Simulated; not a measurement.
# Br: structure types compared

Aim: relax 3 candidate structures of Br by the same steps and rank them by energy.

Computed with an electronic-structure code (DFT PBE, scalar-relativistic, plane waves, PAW, unless a step's input says otherwise).

**1. The starting structure**

It takes space group I4/mmm (No. 139, tetragonal). The conventional cell has a = 2.847 Å, b = 2.847 Å, c = 7.155 Å, α = 90.00°, β = 90.00°, γ = 90.00°. Br (site symmetry 4/mmm) is surrounded by 4 Br at 2.85 Å.

Coordinates:

```cif
data_structure
_symmetry_space_group_name_H-M 'P 1'
_symmetry_Int_Tables_number 1
_cell_length_a 4.1050
_cell_length_b 4.1050
_cell_length_c 4.1050
_cell_angle_alpha 139.421
_cell_angle_beta 139.421
_cell_angle_gamma 58.734
_cell_volume 29.00
loop_
_atom_site_label
_atom_site_type_symbol
_atom_site_fract_x
_atom_site_fract_y
_atom_site_fract_z
_atom_site_occupancy
Br1 Br 0.00000 0.00000 0.00000 1
```

This is candidate A: structure listed in a database for this formula (I4/mmm, No. 139).

**2. Probe: one point at the start (candidate A)**

The input, input.yaml:

```yaml
crystal:
  lattice:
    - [-1.423491705, 1.423491705, 3.57751737]
    - [1.423491705, -1.423491705, 3.57751737]
    - [1.423491705, 1.423491705, -3.57751737]
  atoms:
    - { symbol: Br, position: [0.0, 0.0, 0.0] }
basis:
  ecutwfc: 420
kpoints:
  mp_grid: { grid: [8, 8, 8] }
hamiltonian:
  xc: pbe
scf:
  occupations: { method: gaussian, width: 0.1 }
  lower_state_search: "off"
output:
  forces: true
  stress: true
  eigenvalues: true
```

What it wrote, cut to the lines that bear on the results:

```text
Warning: RAYON_NUM_THREADS=1 ignored (pool sized by the plan → 1); use --threads N
[...]
Pseudopotentials: kind: paw
Pseudopotential: Br, paw, valence charge 7, recommended cutoff 420 eV (normal), Br.paw
Functional definition: PBE
[...]
Crystal: 1 atoms, lattice volume = 28.997 Å³
Basis set: ecut = 420 eV, 575 PW (Γ), FFT grids on a1+a3, a2+a3, a3, exchange–correlation on 40×40×60 points (8 copies of the dense FFT grid, shifted against one another)
Bands: 8, of which v1, the nominal top of the filled ones, is band 4 counted from 1 (3 counted from 0)
Symmetry: 16 space group operations
Space group: I4/mmm (ITA 139), of the structure as read, at distance tolerance 3.1e-5 Å
k-points: 59 of 512
[...]
SCF iter   6: F=-2782.938530 eV  HF=-2782.938530 eV  |F-HF|=3.28e-8  |Δ(HF+E_count)|=   5.83e-8  Δρ=1.35e-5  dr2=5.88e-8  ethr=1.43e-9  ⟨swp⟩=5.6  Hψ=2274  notcnv=0
[...]
SCF converged after 6 iterations
Free energy (F): -2782.938530 eV
[...]
E sigma→0 (E₀):  -2782.935760 eV
Entropy (-TS):   -0.005541 eV (-5.541 meV/atom)
Fermi energy:    3.619189 eV
[...]
--- Forces (eV/Å), atoms counted from 1 ---
  atom   1  Br     0.00000000    -0.00000000     0.00000000
[...]
--- Stress (GPa, compression-positive) ---
        1.462582      -0.000000       0.000000
       -0.000000       1.462582      -0.000000
        0.000000       0.000000       1.542689
  P = ⅓ Tr σ = 1.4893 GPa (14.893 kbar)
--- Band table (eV; the first three rows and the last of 59) ---
  k-point 0: bands = ["-12.6161", "1.3550", "4.6061", "4.6061", "9.0970", "13.5271", "14.0062", "19.6224"]
[...]
```

It took 0.9 s on 1 thread of an x86-64 CPU, shared host; peak memory 0.33 GiB.

From the probe: pressure 1.5 GPa, largest force 0.00 eV/Å, gap on this mesh none (metal). By this gap the next run takes a mesh of 28×28×28.

**3. The relaxation (candidate A)**

Edit input.yaml of step 2 so:

```diff
@@ -10,3 +10,3 @@
 kpoints:
-  mp_grid: { grid: [8, 8, 8] }
+  mp_grid: { grid: [28, 28, 28] }
 hamiltonian:
@@ -15,3 +15,2 @@
   occupations: { method: gaussian, width: 0.1 }
-  lower_state_search: "off"
 output:
@@ -20 +19,6 @@
   eigenvalues: true
+relax:
+  adjacent_minimum: "off"
+  f_tol: 0.01
+  max_steps: 80
+  cell: { stress_tol: 0.05 }
```

What it wrote:

```text
Warning: RAYON_NUM_THREADS=1 ignored (pool sized by the plan → 1); use --threads N
basis.fft_grid_basis auto: the FFT boxes are laid along the combinations [[1, 0, 1], [0, 1, 1], [0, 0, 1]] of the cell's own vectors, 2.847, 2.847 and 4.105 Å long. The dense box has 20×20×30 points. Along the cell's own vectors, as sized, it would have 30×30×30, 2.25 times as many. Of the 16 symmetry operations that the crystal satisfies within crystal.symmetry.tolerance (time reversal apart; of a slab, those that keep its plane) the dense box along the cell's own vectors carries 16, and the one as laid loses 12 of those. basis.fft_grid_basis: typed keeps the cell's own vectors: state it where this run's energies or levels are differenced outside the engine with another run's, or held beside a run that keeps those vectors.
Engine: dft, x86_64-unknown-linux-gnu
[... 3 set-up lines as earlier in the session ...]
  parameter kappa = 0.804
  parameter beta = 0.06672455060314922
  exchange = pbe_x(kappa = kappa, mu = beta*pi^2/3)
  correlation = pbe_c(beta = beta)
Crystal: 1 atoms, lattice volume = 28.997 Å³
Basis set: ecut = 420 eV, 575 PW (Γ), FFT grids on a1+a3, a2+a3, a3, exchange–correlation on 40×40×60 points (8 copies of the dense FFT grid, shifted against one another)
Bands: 8, of which v1, the nominal top of the filled ones, is band 4 counted from 1 (3 counted from 0)
[... 2 set-up lines as earlier in the session ...]
k-points: 1639 of 21952
Non-local potential: Br, projectors of the file, l = 0: 2, l = 1: 2, l = 2: 2
PAW form: soft (Blöchl's): semilocal exchange-correlation on the pseudo side does not see the compensation charge
PAW one-centre angular grid: Br, 110 points (default); XC on 64 Gauss nodes
Initial density: superposition of atomic densities (neutral atoms: chi_scale 0, normalization atom), corrected by the library's trained network
Initial wavefunctions: pseudopotential atomic-orbital guess
Functional: x = pbe(κ = 0.804, μ = 0.2195149727645171), c = pbe(β = 0.06672455060314922)
SCF iter   1: F=—  HF=-2782.985488 eV  |F-HF|=—  |Δ(HF+E_count)|=         —  Δρ=9.36e-4  dr2=1.51e-4  ethr=1.77e-3  ⟨swp⟩=7.5  Hψ=118363  notcnv=0
preconditioner: auto → none  [metal: Δε(μ)=0.009 eV  Ē_g=16.141 eV  σ=0.100 eV  W_gap=0.05  n_scr=2 (ndim 8)  ℏωp=18.2 eV  f_vac=0.000  D(μ)=0.41/eV (n_scr^D=0)  sad-step TF]
SCF iter   2: F=—  HF=-2782.985431 eV  |F-HF|=—  |Δ(HF+E_count)|=   5.66e-5  Δρ=8.11e-4  dr2=1.26e-4  ethr=2.16e-6  ⟨swp⟩=2.9  Hψ=34014  notcnv=0
SCF iter   3: F=—  HF=-2782.985430 eV  |F-HF|=—  |Δ(HF+E_count)|=   1.05e-6  Δρ=1.50e-4  dr2=3.43e-6  ethr=1.80e-6  ⟨swp⟩=2.1  Hψ=18245  notcnv=0
SCF iter   4: F=—  HF=-2782.985435 eV  |F-HF|=—  |Δ(HF+E_count)|=   5.08e-6  Δρ=3.04e-5  dr2=2.67e-7  ethr=4.89e-8  ⟨swp⟩=2.4  Hψ=18107  notcnv=0
SCF iter   5: F=—  HF=-2782.985435 eV  |F-HF|=—  |Δ(HF+E_count)|=   7.19e-8  Δρ=2.44e-5  dr2=1.75e-7  ethr=3.82e-9  ⟨swp⟩=2.0  Hψ=16300  notcnv=0
SCF iter   6: F=-2782.985435 eV  HF=-2782.985435 eV  |F-HF|=2.30e-8  |Δ(HF+E_count)|=   5.32e-8  Δρ=1.17e-5  dr2=4.27e-8  ethr=1.43e-9  ⟨swp⟩=5.7  Hψ=63122  notcnv=0
SCF 1 converged in 6 iterations: F = -2782.985435 eV  dr2 = 4.27e-8
relax step   1: F+E_penalty+E_count = -2782.98543502 eV  Δ(F+E_penalty+E_count) = +0.000e0 eV  max|allowed force component| = 0.000e0 eV/Å  Δτ_max = 0.0000 Å  P = +1.293 GPa  Ω = 28.997 Å³  (6 SCF iters, dr2 threshold 1.00e-7 eV, accepted)
Crystal: 1 atoms, lattice volume = 30.413 Å³
Basis set: ecut = 420 eV, 577 PW (Γ), FFT grids on a1+a3, a2+a3, a3, exchange–correlation on 40×40×60 points (8 copies of the dense FFT grid, shifted against one another)
Initial density: handed on by an earlier stage of this run
Initial wavefunctions: those handed on with the density
iter 1 solved again at ethr=3.24e-6 eV; its pass at ethr=3.10e-3 eV (dr2=2.27e-4 eV) is discarded
SCF iter   1: F=—  HF=-2782.994704 eV  |F-HF|=—  |Δ(HF+E_count)|=         —  Δρ=9.42e-4  dr2=2.64e-4  ethr=3.24e-6  ⟨swp⟩=3.5  Hψ=141742  notcnv=0
preconditioner: auto → none  [metal: Δε(μ)=0.004 eV  Ē_g=15.961 eV  σ=0.100 eV  W_gap=0.03  n_scr=2 (ndim 8)  ℏωp=17.8 eV  f_vac=0.000  D(μ)=0.43/eV (n_scr^D=0)]
SCF iter   2: F=—  HF=-2782.994640 eV  |F-HF|=—  |Δ(HF+E_count)|=   6.42e-5  Δρ=4.17e-4  dr2=4.38e-5  ethr=3.24e-6  ⟨swp⟩=1.4  Hψ=14887  notcnv=0
SCF iter   3: F=—  HF=-2782.994636 eV  |F-HF|=—  |Δ(HF+E_count)|=   4.49e-6  Δρ=5.70e-5  dr2=5.22e-7  ethr=6.26e-7  ⟨swp⟩=2.1  Hψ=18556  notcnv=0
SCF iter   4: F=-2782.994636 eV  HF=-2782.994636 eV  |F-HF|=8.66e-9  |Δ(HF+E_count)|=   2.29e-7  Δρ=8.92e-6  dr2=2.08e-8  ethr=1.43e-9  ⟨swp⟩=7.0  Hψ=75302  notcnv=0
SCF 2 converged in 4 iterations: F = -2782.994636 eV  dr2 = 2.08e-8
relax step   2: F+E_penalty+E_count = -2782.99463578 eV  Δ(F+E_penalty+E_count) = -9.201e-3 eV  max|allowed force component| = 0.000e0 eV/Å  Δτ_max = 0.0000 Å  P = +0.273 GPa  Ω = 30.413 Å³  energy of the carried Pulay correction = -8.209e-5 eV  (4 SCF iters, dr2 threshold 1.00e-7 eV, accepted)
Crystal: 1 atoms, lattice volume = 31.958 Å³
Basis set: ecut = 420 eV, 617 PW (Γ), FFT grids on a1+a3, a2+a3, a3, exchange–correlation on 40×40×60 points (8 copies of the dense FFT grid, shifted against one another)
iter 1 solved again at ethr=7.99e-6 eV; its pass at ethr=3.10e-3 eV (dr2=5.59e-4 eV) is discarded
SCF iter   1: F=—  HF=-2783.002177 eV  |F-HF|=—  |Δ(HF+E_count)|=         —  Δρ=1.52e-3  dr2=8.10e-4  ethr=7.99e-6  ⟨swp⟩=3.3  Hψ=143994  notcnv=0
eigensolver tolerance schedule calibrated: the retry pair's looser diagonalisation under-reported the residual by θ = 0.31 (0.12/decade); ethr = c·dr2/N_el runs at the constant in force after the calibration composes with the one it found (an armed cap, an earlier calibration), c = 7.0e-2
preconditioner: auto → none  [metal: Δε(μ)=0.004 eV  Ē_g=15.815 eV  σ=0.100 eV  W_gap=0.02  n_scr=2 (ndim 8)  ℏωp=17.4 eV  f_vac=0.000  D(μ)=0.43/eV (n_scr^D=0)]
SCF iter   2: F=—  HF=-2783.001917 eV  |F-HF|=—  |Δ(HF+E_count)|=   2.60e-4  Δρ=5.86e-4  dr2=8.63e-5  ethr=7.99e-6  ⟨swp⟩=2.0  Hψ=18723  notcnv=0
SCF iter   3: F=—  HF=-2783.001903 eV  |F-HF|=—  |Δ(HF+E_count)|=   1.40e-5  Δρ=1.26e-4  dr2=2.42e-6  ethr=8.65e-7  ⟨swp⟩=2.3  Hψ=19069  notcnv=0
SCF iter   4: F=-2783.001904 eV  HF=-2783.001904 eV  |F-HF|=2.97e-8  |Δ(HF+E_count)|=   1.38e-6  Δρ=1.45e-5  dr2=3.48e-8  ethr=1.00e-9  ⟨swp⟩=5.2  Hψ=82626  notcnv=0
SCF 3 converged in 4 iterations: F = -2783.001904 eV  dr2 = 3.48e-8
relax step   3: F+E_penalty+E_count = -2783.00190444 eV  Δ(F+E_penalty+E_count) = -7.269e-3 eV  max|allowed force component| = 0.000e0 eV/Å  Δτ_max = 0.0000 Å  P = -0.043 GPa  Ω = 31.958 Å³  energy of the carried Pulay correction = -1.619e-4 eV  (4 SCF iters, dr2 threshold 1.00e-7 eV, accepted)
[... 10 lines left out ...]
relax step   4: F+E_penalty+E_count = -2783.00559748 eV  Δ(F+E_penalty+E_count) = -3.693e-3 eV  max|allowed force component| = 0.000e0 eV/Å  Δτ_max = 0.0000 Å  P = -0.025 GPa  Ω = 33.288 Å³  energy of the carried Pulay correction = -2.244e-4 eV  (4 SCF iters, dr2 threshold 1.00e-7 eV, accepted)
[... 9 lines left out ...]
relax step   5: F+E_penalty+E_count = -2783.00613311 eV  Δ(F+E_penalty+E_count) = -5.356e-4 eV  max|allowed force component| = 0.000e0 eV/Å  Δτ_max = 0.0000 Å  P = +0.017 GPa  Ω = 33.822 Å³  energy of the carried Pulay correction = -2.480e-4 eV  (4 SCF iters, dr2 threshold 1.00e-7 eV, accepted)
[... 8 lines left out ...]
relax step   6: F+E_penalty+E_count = -2783.00616144 eV  Δ(F+E_penalty+E_count) = -2.833e-5 eV  max|allowed force component| = 0.000e0 eV/Å  Δτ_max = 0.0000 Å  P = +0.006 GPa  Ω = 34.029 Å³  energy of the carried Pulay correction = -2.573e-4 eV  (4 SCF iters, dr2 threshold 8.23e-9 eV, accepted)
Basis set: ecut = 420 eV, 681 PW (Γ), FFT grids on a1+a3, a2+a3, a3, exchange–correlation on 40×40×64 points (8 copies of the dense FFT grid, shifted against one another)
Initial wavefunctions: pseudopotential atomic-orbital guess (no wavefunctions were taken with the density)
iter 1 solved again at ethr=2.38e-6 eV; its pass at ethr=3.10e-3 eV (dr2=1.67e-4 eV) is discarded
SCF iter   1: F=—  HF=-2783.007588 eV  |F-HF|=—  |Δ(HF+E_count)|=         —  Δρ=1.44e-4  dr2=7.17e-7  ethr=2.38e-6  ⟨swp⟩=3.1  Hψ=154362  notcnv=0
eigensolver tolerance schedule: the retry pair's looser diagonalisation over-reported the residual by 231.72 of it (diagonalisation noise at 0.22 of the residual, at the tolerance the schedule requests for it); recorded, not acted on — ethr = c·dr2/N_el stays at c = 1.0e-1
preconditioner: auto → none  [metal: Δε(μ)=0.036 eV  Ē_g=15.629 eV  σ=0.100 eV  W_gap=0.20  n_scr=2 (ndim 8)  ℏωp=16.8 eV  f_vac=0.076  D(μ)=0.42/eV (n_scr^D=0)]
SCF iter   2: F=—  HF=-2783.007584 eV  |F-HF|=—  |Δ(HF+E_count)|=   4.29e-6  Δρ=7.33e-5  dr2=1.87e-7  ethr=1.02e-8  ⟨swp⟩=2.5  Hψ=19032  notcnv=0
SCF iter   3: F=—  HF=-2783.007585 eV  |F-HF|=—  |Δ(HF+E_count)|=   1.18e-6  Δρ=1.85e-6  dr2=6.66e-10  ethr=2.67e-9  ⟨swp⟩=2.0  Hψ=18624  notcnv=0
SCF iter   4: F=—  HF=-2783.007585 eV  |F-HF|=—  |Δ(HF+E_count)|=  8.03e-10  Δρ=5.42e-7  dr2=2.41e-11  ethr=9.51e-12  ⟨swp⟩=2.2  Hψ=18904  notcnv=0
SCF iter   5: F=-2783.007585 eV  HF=-2783.007585 eV  |F-HF|=1.36e-12  |Δ(HF+E_count)|=  9.32e-11  Δρ=4.37e-8  dr2=4.84e-13  ethr=1.00e-12  ⟨swp⟩=7.7  Hψ=63074  notcnv=0
SCF 7 converged in 5 iterations: F = -2783.007585 eV  dr2 = 4.84e-13
relax step   7: F+E_penalty+E_count = -2783.00758477 eV  Δ(F+E_penalty+E_count) = -1.423e-3 eV  max|allowed force component| = 0.000e0 eV/Å  Δτ_max = 0.0000 Å  P = +0.083 GPa  Ω = 34.029 Å³  stress off target by 2.04e-1 GPa  SCF on the basis re-selected at this cell (its energy is not comparable with the rows above)  (5 SCF iters)
basis re-selected at this cell: Δ(F+E_penalty+E_count) = -1.423e-3 eV, ΔP = +0.078 GPa vs the last step (what re-selecting the basis moved, of the pressure what is left beyond the Pulay correction that the steps carried, after the strain that the cell walked since its last selection, with what the two solves' SCF thresholds leave and, on support functions, any second-order correction that the steps lacked; it is no measure of the basis error at this ecutwfc). The dense FFT grid was sized anew with the basis: this SCF ran on 20×20×32 points, the steps before it on 20×20×30, so part of this shift can come from that change (see relax.cell in the input reference). This SCF's stress stands 2.04e-1 GPa from its target on what of the cell is left free (relax.cell.stress_tol is 5.00e-2 GPa) and its largest allowed force component is 0.00e0 eV/Å (relax.f_tol is 1.00e-2 eV/Å): not within both, so this SCF does not close the relaxation
Step cancelled. What follows is not a result of the run: it is the report of the last solve that finished, which converged after 5 SCF iterations.
Free energy (F): -2783.007585 eV
Harris-Foulkes:  -2783.007585 eV  (|F-HF|=1.36e-12)
Internal energy: -2783.005505 eV  (E = F + TS)
E sigma→0 (E₀):  -2783.006545 eV
Entropy (-TS):   -0.002080 eV (-2.080 meV/atom)
Fermi energy:    2.138240 eV
--- Per-component energies (eV) ---
  E_band       = -27.463261
  E_kinetic    = 130.991416
  E_local      = -245.910284  (includes V_loc(G=0)·N_el)
  E_nonlocal   = 70.238105
  E_hartree    = 65.169172
  E_xc         = -262.459163
  E_vxc        = -101.060548  (∫ρ·V_xc dr)
  E_paw        = -2247.079431  (= ΣΔE_a)
  E_vpaw       = -12.060287  (= ΣTr[D̂ρ^β])
  E_aug_tail   = -0.000000  (compensation charges beyond the density's cutoff)
  E_ewald      = -293.955319
  E_smearing   = -0.002080  (= −TS)
  E_closure    = 0.000000  (closes the sum)
  Σ components = -2783.007585   (vs F -2783.007585, Δ=0.00e0)
--- Forces (eV/Å), atoms counted from 1 ---
  atom   1  Br    -0.00000000     0.00000000    -0.00000000
  max |Σ_I F_I| component: 7.89e-31 eV/Å
--- Stress (GPa, compression-positive) ---
        0.023104      -0.000000       0.000000
       -0.000000       0.023104      -0.000000
        0.000000      -0.000000       0.203926
  P = ⅓ Tr σ = 0.0834 GPa (0.834 kbar)
--- Band table (eV; the first three rows and the last of 1639) ---
  k-point 0: bands = ["-13.8822", "-0.6549", "3.0210", "3.0210", "7.0581", "11.9058", "12.1450", "18.0713"]
  k-point 1: bands = ["-13.8532", "-0.6291", "2.8882", "2.8975", "7.1209", "12.1031", "12.3255", "17.1983"]
  k-point 2: bands = ["-13.7671", "-0.5523", "2.5281", "2.5586", "7.2962", "12.6627", "12.8348", "16.2011"]
  k-point 1638: bands = ["-13.8115", "-1.7030", "2.9750", "2.9750", "11.5759", "11.6391", "11.7031", "15.3926"]
End of that report.
Error: SIGTERM received: cancelled by the caller after 7 completed ionic steps
```

Run time: 2.3 min. Hardware: 1 thread of an x86-64 CPU, shared host.

Time ran out before the run ended; nothing from it is used below.

**4. Candidate B: alpha-mercury type (R-3m, No. 166)**

The structure is trigonal, space group R-3m (No. 166). Conventional cell: a = 3.791 Å, b = 3.791 Å, c = 7.344 Å, α = 90.00°, β = 90.00°, γ = 120.00°. Br (site symmetry -3m) is surrounded by 6 Br at 3.28 Å.

```
CELL_PARAMETERS angstrom
1.89573 1.09450 2.44802
-1.89573 1.09450 2.44802
0.00000 -2.18900 2.44802
ATOMIC_POSITIONS crystal
Br 0.00000 0.00000 0.00000
```

**5. A first look at the start (candidate B)**

The input, input.yaml:

```yaml
crystal:
  lattice:
    - [1.8957330158, 1.094501967, 2.4480152849]
    - [-1.8957330158, 1.094501967, 2.4480152849]
    - [0.0, -2.189003934, 2.4480152849]
  atoms:
    - { symbol: Br, position: [0.0, 0.0, 0.0] }
basis:
  ecutwfc: 420
kpoints:
  mp_grid: { grid: [6, 6, 6] }
hamiltonian:
  xc: pbe
scf:
  occupations: { method: gaussian, width: 0.1 }
  lower_state_search: "off"
output:
  forces: true
  stress: true
  eigenvalues: true
```

What it wrote, cut to the lines that bear on the results:

```text
Warning: RAYON_NUM_THREADS=1 ignored (pool sized by the plan → 1); use --threads N
[...]
[... 3 set-up lines as earlier in the session ...]
[...]
Crystal: 1 atoms, lattice volume = 30.476 Å³
Basis set: ecut = 420 eV, 609 PW (Γ), exchange–correlation on 48×48×48 points (8 copies of the dense FFT grid, shifted against one another)
[...]
Fermi energy:    2.443532 eV
[...]
--- Forces (eV/Å), atoms counted from 1 ---
  atom   1  Br     0.00000000     0.00000000    -0.00000000
[...]
--- Stress (GPa, compression-positive) ---
       -0.095553      -0.000000       0.000000
        0.000000      -0.095553       0.000000
        0.000000      -0.000000      -8.083146
  P = ⅓ Tr σ = -2.7581 GPa (-27.581 kbar)
--- Band table (eV; the first three rows and the last of 32) ---
  k-point 0: bands = ["-12.3524", "2.6117", "2.6117", "3.3702", "9.4435", "13.2872", "13.2872", "18.2973"]
[...]
```

Wall time 0.86 s (1 thread of an x86-64 CPU, shared host); peak memory 0.29 GiB.

The probe gives pressure -2.8 GPa, largest force 0.00 eV/Å, gap on this mesh none (metal). By this gap the next run takes a mesh of 18×18×18.

(Continued in part 2 of 4.)
